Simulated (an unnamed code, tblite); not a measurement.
# [V(H2S)(H2O)5]2+ (H12O5SV (+2)): which spin state is lowest

Is the quartet the ground state of [V(H2S)(H2O)5]2+ (H12O5SV (+2))? Other spin states are computed and compared level by level.

Method: as each input shows; program: unnamed code, Gaussian basis.

Levels to be run: doublet, relaxed (GFN1-xTB, GFN2-xTB, PBE0-D4/def2-TZVP, PBE-D4/def2-TZVP, r2SCAN-D4/def2-TZVP, r2SCAN0-D4/def2-TZVP, LDA/def2-TZVP, HF/6-31G, B3LYP-D4/6-31G, MP2/def2-TZVP); the quartet's energies come from earlier runs.

2 further runs of the same task are left out: 2 set aside as unsound or not needed.

**1. The geometry**

The quartet was relaxed beforehand with r2SCAN-D4/def2-SVP.

19 atoms, charge 2, spin multiplicity 4.

Atoms are counted from 1 here; the program's logs count them from 0.

Bond lengths: V1–S2 2.579 Å, V1–O5 2.127 Å, V1–O8 2.129 Å, V1–O11 2.130 Å, V1–O14 2.128 Å, V1–O17 2.128 Å, S2–H3 1.355 Å, S2–H4 1.355 Å, O5–H6 0.970 Å, O5–H7 0.970 Å, O8–H9 0.970 Å, O8–H10 0.971 Å, O11–H12 0.971 Å, O11–H13 0.971 Å, O14–H15 0.971 Å, O14–H16 0.970 Å, O17–H18 0.971 Å, O17–H19 0.970 Å. Angles: S2–V1–O5 175.1°, S2–V1–O8 98.0°, S2–V1–O11 85.4°, S2–V1–O14 93.2°, S2–V1–O17 93.3°, O5–V1–O8 86.9°, O5–V1–O11 89.7°, O5–V1–O14 86.8°, O5–V1–O17 86.7°, O8–V1–O11 176.6°, O8–V1–O14 90.0°, O8–V1–O17 90.3°, O11–V1–O14 89.8°, O11–V1–O17 89.4°, O14–V1–O17 173.4°, V1–S2–H3 111.2°, V1–S2–H4 111.1°, H3–S2–H4 94.4° and more.

Formally the metal is d3. No spin-orbit coupling is included. The ion is computed in the gas phase, without counter-ions or solvent.

**2. Relaxing the doublet**

Input file in.yaml:

```yaml
crystal:
  periodic: [false, false, false]
  atoms:
    - {symbol: V, position_ang: [-0.032733, -0.007792, -0.013062]}
    - {symbol: S, position_ang: [-0.012748, 0.255490, 2.552121]}
    - {symbol: H, position_ang: [0.935413, -0.529576, 3.118557]}
    - {symbol: H, position_ang: [0.580601, 1.417438, 2.918457]}
    - {symbol: O, position_ang: [-0.228287, -0.252323, -2.117360]}
    - {symbol: H, position_ang: [-0.446797, 0.440298, -2.761010]}
    - {symbol: H, position_ang: [-0.202570, -1.090817, -2.605245]}
    - {symbol: O, position_ang: [2.045796, 0.295423, -0.357532]}
    - {symbol: H, position_ang: [2.769209, 0.472737, 0.263748]}
    - {symbol: H, position_ang: [2.447145, 0.266775, -1.240968]}
    - {symbol: O, position_ang: [-2.127290, -0.327957, 0.208122]}
    - {symbol: H, position_ang: [-2.640315, -0.331395, 1.032844]}
    - {symbol: H, position_ang: [-2.759879, -0.498176, -0.507991]}
    - {symbol: O, position_ang: [-0.390884, 2.063373, -0.342382]}
    - {symbol: H, position_ang: [-1.236132, 2.522912, -0.214592]}
    - {symbol: H, position_ang: [0.282369, 2.755802, -0.436657]}
    - {symbol: O, position_ang: [0.277164, -2.110994, 0.078877]}
    - {symbol: H, position_ang: [-0.391601, -2.770749, 0.322760]}
    - {symbol: H, position_ang: [1.131538, -2.570491, 0.101332]}
basis:
  gaussian: {orbitals: def2-SVP}
total_charge: 2
magnetization: {spin_polarized: true, initial_magnetization: 1}
hamiltonian: {xc: r2scan, dispersion: d4}
scf: {lower_state_search: "off"}
output: {orbitals: {seedname: orbitals}}
relax: {f_tol: 0.03, max_steps: 70}
```

Started as:

```bash
> dft run in.yaml --threads 4 --pin off --events-out ev --progress --plain --max-ram 9574MiB
```

The log of the run (excerpt; [...] marks lines left out):

```text
Functional definition: r2SCAN
  name "r2SCAN"
  cite "Furness, Kaplan, Ning, Perdew & Sun, J. Phys. Chem. Lett. 11, 8208 (2020) doi:10.1021/acs.jpclett.0c02405"
  cite "Furness, Kaplan, Ning, Perdew & Sun, J. Phys. Chem. Lett. 11, 9248 (2020) doi:10.1021/acs.jpclett.0c03077"
  parent r2scan
[...]
1998 factors; their error is unknown
[...]
mean field -46921.00138980 eV, -1724.3149968782 hartree, gradient 9.5e-6 eV, S^2 1.753563; 0 other end points of the search recorded, 0 dependent functions left out
[...]
reference -46921.00141117 eV, -1724.3149976633 hartree; 45, 44 occupied and 134, 135 virtual orbitals, 1998 factors
relax step   1: F+E_penalty+E_count = -46921.10053655 eV  Δ(F+E_penalty+E_count) = +0.000e0 eV  max|allowed force component| = 1.261e-1 eV/Å  Δτ_max = 0.0000 Å  (83 SCF iters, accepted)
[...]
relax step   2: F+E_penalty+E_count = -46921.10340366 eV  Δ(F+E_penalty+E_count) = -2.867e-3 eV  max|allowed force component| = 3.617e-2 eV/Å  Δτ_max = 0.0229 Å  (40 SCF iters, accepted)
[...]
relax step   3: F+E_penalty+E_count = -46921.10357605 eV  Δ(F+E_penalty+E_count) = -1.724e-4 eV  max|allowed force component| = 2.090e-2 eV/Å  Δτ_max = 0.0128 Å  (41 SCF iters, accepted)
Total energy: -46921.10359749 eV, -1724.3187529415 hartree
Atom 0 at    -0.032738    -0.007290    -0.005351 Å, force     0.002506     0.020902    -0.002245 eV/Å
[...]
Atom 4 at    -0.224092    -0.250050    -2.103140 Å, force    -0.002916    -0.005831    -0.007795 eV/Å
Atom 5 at    -0.447301     0.442080    -2.746024 Å, force     0.001842     0.000938     0.002543 eV/Å
Atom 6 at    -0.198877    -1.089169    -2.590376 Å, force     0.000263    -0.000092     0.000377 eV/Å
Atom 7 at     2.035663     0.293368    -0.355992 Å, force     0.003023    -0.002713    -0.001234 eV/Å
Atom 8 at     2.759521     0.470319     0.265208 Å, force    -0.000771     0.001757     0.001777 eV/Å
Atom 9 at     2.436817     0.262731    -1.239809 Å, force    -0.001920     0.001040    -0.000214 eV/Å
Atom 10 at    -2.119994    -0.324861     0.206511 Å, force    -0.002508    -0.001753     0.000359 eV/Å
Atom 11 at    -2.634861    -0.330320     1.030386 Å, force    -0.000166     0.001862     0.000483 eV/Å
Atom 12 at    -2.750447    -0.496761    -0.511461 Å, force     0.001071     0.000263     0.000810 eV/Å
Atom 13 at    -0.390607     2.056123    -0.342003 Å, force    -0.003485     0.004287    -0.008005 eV/Å
Atom 14 at    -1.236654     2.514890    -0.215328 Å, force     0.001902    -0.001996     0.002487 eV/Å
Atom 15 at     0.282464     2.749132    -0.435044 Å, force     0.000233    -0.001564     0.001973 eV/Å
Atom 16 at     0.276251    -2.104037     0.077615 Å, force    -0.000145    -0.004263    -0.000631 eV/Å
Atom 17 at    -0.392271    -2.764392     0.321234 Å, force     0.001637     0.000660     0.001405 eV/Å
Atom 18 at     1.131681    -2.561735     0.104259 Å, force    -0.000492     0.001293     0.001465 eV/Å
Dipole moment:     0.185488    -0.031538    -0.608770 e Å
Checks for a lower state left out: stability, starts, cluster_reference, orbital_swaps, neighbouring_geometries, increment
```

Run time: 59 s. Hardware: 4 threads of Arm Neoverse N1, shared host.

Along the way:

```
step  energy from step 1 (eV)  largest force component (eV/Å)
   1                   0.0000                          0.1261
   2                  -0.0029                          0.0362
   3                  -0.0030                          0.0209
```

Close pairs (by a distance rule), those that changed most:

```
  bond  before (Å)  after (Å)  change (Å)
 V1–S2       2.579      2.544      -0.035
 V1–O8       2.129      2.119      -0.009
V1–O11       2.130      2.122      -0.009
 V1–O5       2.127      2.120      -0.007
V1–O17       2.128      2.121      -0.007
V1–O14       2.128      2.121      -0.006
 S2–H3       1.355      1.356      +0.001
 S2–H4       1.355      1.356      +0.001
```

**3. Doublet, first pass, PBE-D4/def2-SVP**

start.molden holds the orbitals of an earlier run on this state, given as this run's starting guess.

Input file in.yaml:

```yaml
crystal:
  periodic: [false, false, false]
  atoms:
    - {symbol: V, position_ang: [-0.032738, -0.007290, -0.005351]}
    - {symbol: S, position_ang: [-0.006946, 0.257212, 2.524246]}
    - {symbol: H, position_ang: [0.932565, -0.532907, 3.100328]}
    - {symbol: H, position_ang: [0.579824, 1.415645, 2.914760]}
    - {symbol: O, position_ang: [-0.224092, -0.250050, -2.103140]}
    - {symbol: H, position_ang: [-0.447301, 0.442080, -2.746024]}
    - {symbol: H, position_ang: [-0.198877, -1.089169, -2.590376]}
    - {symbol: O, position_ang: [2.035663, 0.293368, -0.355992]}
    - {symbol: H, position_ang: [2.759521, 0.470319, 0.265208]}
    - {symbol: H, position_ang: [2.436817, 0.262731, -1.239809]}
    - {symbol: O, position_ang: [-2.119994, -0.324861, 0.206511]}
    - {symbol: H, position_ang: [-2.634861, -0.330320, 1.030386]}
    - {symbol: H, position_ang: [-2.750447, -0.496761, -0.511461]}
    - {symbol: O, position_ang: [-0.390607, 2.056123, -0.342003]}
    - {symbol: H, position_ang: [-1.236654, 2.514890, -0.215328]}
    - {symbol: H, position_ang: [0.282464, 2.749132, -0.435044]}
    - {symbol: O, position_ang: [0.276251, -2.104037, 0.077615]}
    - {symbol: H, position_ang: [-0.392271, -2.764392, 0.321234]}
    - {symbol: H, position_ang: [1.131681, -2.561735, 0.104259]}
basis:
  gaussian: {orbitals: def2-SVP, initial_orbitals: start.molden}
total_charge: 2
magnetization: {spin_polarized: true, initial_magnetization: 1}
hamiltonian: {xc: pbe, dispersion: d4}
output: {orbitals: {seedname: orbitals}}
```

The command is unchanged.

The log of the run (excerpt; [...] marks lines left out):

```text
Functional definition: PBE
  name "PBE"
  cite "Perdew, Burke & Ernzerhof, Phys. Rev. Lett. 77, 3865 (1996) doi:10.1103/PhysRevLett.77.3865"
  parent pbe
[...]
1998 factors; their error is unknown
[...]
mean field -46905.00400207 eV, -1723.7271037223 hartree, gradient 2.8e-6 eV, S^2 1.750600; 9 other end points of the search recorded, 0 dependent functions left out
reference -46905.00405893 eV, -1723.7271058119 hartree; 45, 44 occupied and 134, 135 virtual orbitals, 1998 factors
Total energy: -46905.35902252 eV, -1723.7401504835 hartree
```

It took 75 s on 4 threads of Arm Neoverse N1, shared host; peak memory 0.66 GiB.

HOMO -10.71 eV, LUMO -9.68 eV (over both spins); ⟨S²⟩ 1.751 (pure: 0.75); the next solution that the search met lies 0.011 eV higher. Doubts: spin contamination.

**4. Doublet, GFN1-xTB**

Tight binding, by tblite at 300 K electronic temperature and without a spin-polarisation term:

```python
tblite.interface.Calculator('GFN1-xTB', numbers, positions, charge=2, uhf=1).singlepoint()
```

Energy -927.3547 eV.

**5. Doublet, GFN2-xTB**

Tight binding, by tblite at 300 K electronic temperature and without a spin-polarisation term:

```python
tblite.interface.Calculator('GFN2-xTB', numbers, positions, charge=2, uhf=1).singlepoint()
```

Energy -836.2106 eV.

**6. Doublet, PBE0-D4/def2-TZVP**

in.yaml: that of step 3 with these lines changed.

```diff
@@ -23,6 +23,7 @@
 basis:
-  gaussian: {orbitals: def2-SVP, initial_orbitals: start.molden}
+  gaussian: {orbitals: def2-TZVP, initial_orbitals: start.molden}
 total_charge: 2
 magnetization: {spin_polarized: true, initial_magnetization: 1}
-hamiltonian: {xc: pbe, dispersion: d4}
+hamiltonian: {xc: pbe0, dispersion: d4}
+scf: {omitted_lower_state_checks: [starts]}
 output: {orbitals: {seedname: orbitals}}
```

Launched as before.

The log of the run:

```text
Functional definition: PBE0
  name "PBE0"
  cite "Adamo & Barone, J. Chem. Phys. 110, 6158 (1999) doi:10.1063/1.478522"
  cite "Perdew, Burke & Ernzerhof, Phys. Rev. Lett. 77, 3865 (1996) doi:10.1103/PhysRevLett.77.3865"
  parent pbe
  parameter a = 0.25
  parameter kappa = 0.804
  parameter beta = 0.06672455060314922
  exchange = (1 - a)*pbe_x(kappa = kappa, mu = beta*pi^2/3) + a*exact_x
  correlation = pbe_c(beta = beta)
these checks for a lower state are left out or cut short: starts
2061 factors; their error is unknown
mean field evaluation 1: about -46919.9423 eV, gradient 1.5e2 eV
mean field evaluation 2: about -46926.3029 eV, gradient 7.0e0 eV
mean field evaluation 4: about -46926.7336 eV, gradient 4.7e-1 eV
mean field evaluation 8: about -46926.7351 eV, gradient 6.7e-4 eV
mean field -46926.73512260 eV, -1724.5257076719 hartree, gradient 8.4e-6 eV, S^2 1.751635; 0 other end points of the search recorded, 0 dependent functions left out
reference -46926.73515947 eV, -1724.5257090270 hartree; 45, 44 occupied and 264, 265 virtual orbitals, 2061 factors
Total energy: -46927.04394159 eV, -1724.5370565606 hartree
Checks for a lower state left out: starts
```

It took 1.9 min on 4 threads of Arm Neoverse N1, shared host; peak memory 2.4 GiB.

Report: HOMO -12.94 eV, LUMO -8.36 eV (over both spins); ⟨S²⟩ 1.752 (pure: 0.75). Doubts: spin contamination.

**7. Doublet, PBE-D4/def2-TZVP**

in.yaml: that of step 6 with these lines changed.

```diff
@@ -26,3 +26,3 @@
 magnetization: {spin_polarized: true, initial_magnetization: 1}
-hamiltonian: {xc: pbe0, dispersion: d4}
+hamiltonian: {xc: pbe, dispersion: d4}
 scf: {omitted_lower_state_checks: [starts]}
```

The command is unchanged.

The log of the run:

```text
Functional definition: PBE
  name "PBE"
  cite "Perdew, Burke & Ernzerhof, Phys. Rev. Lett. 77, 3865 (1996) doi:10.1103/PhysRevLett.77.3865"
  parent pbe
  parameter kappa = 0.804
  parameter beta = 0.06672455060314922
  exchange = pbe_x(kappa = kappa, mu = beta*pi^2/3)
  correlation = pbe_c(beta = beta)
these checks for a lower state are left out or cut short: starts
1978 factors; their error is unknown
mean field evaluation 1: about -46924.6261 eV, gradient 1.0e1 eV
mean field evaluation 2: about -46924.8915 eV, gradient 4.2e-1 eV
mean field evaluation 4: about -46924.8597 eV, gradient 1.3e-2 eV
mean field evaluation 8: about -46924.8597 eV, gradient 1.7e-5 eV
mean field -46924.85969629 eV, -1724.4567870265 hartree, gradient 3.6e-6 eV, S^2 1.750557; 0 other end points of the search recorded, 0 dependent functions left out
reference -46924.85974556 eV, -1724.4567888370 hartree; 45, 44 occupied and 264, 265 virtual orbitals, 1978 factors
Total energy: -46925.21470915 eV, -1724.4698335085 hartree
Checks for a lower state left out: starts
```

Run time: 43 s. Hardware: 4 threads of Arm Neoverse N1, shared host; peak memory 1.4 GiB.

Report: HOMO -11.09 eV, LUMO -10.12 eV (over both spins); ⟨S²⟩ 1.751 (pure: 0.75). Doubts: spin contamination.

(Part 1 of 2 ends here.)
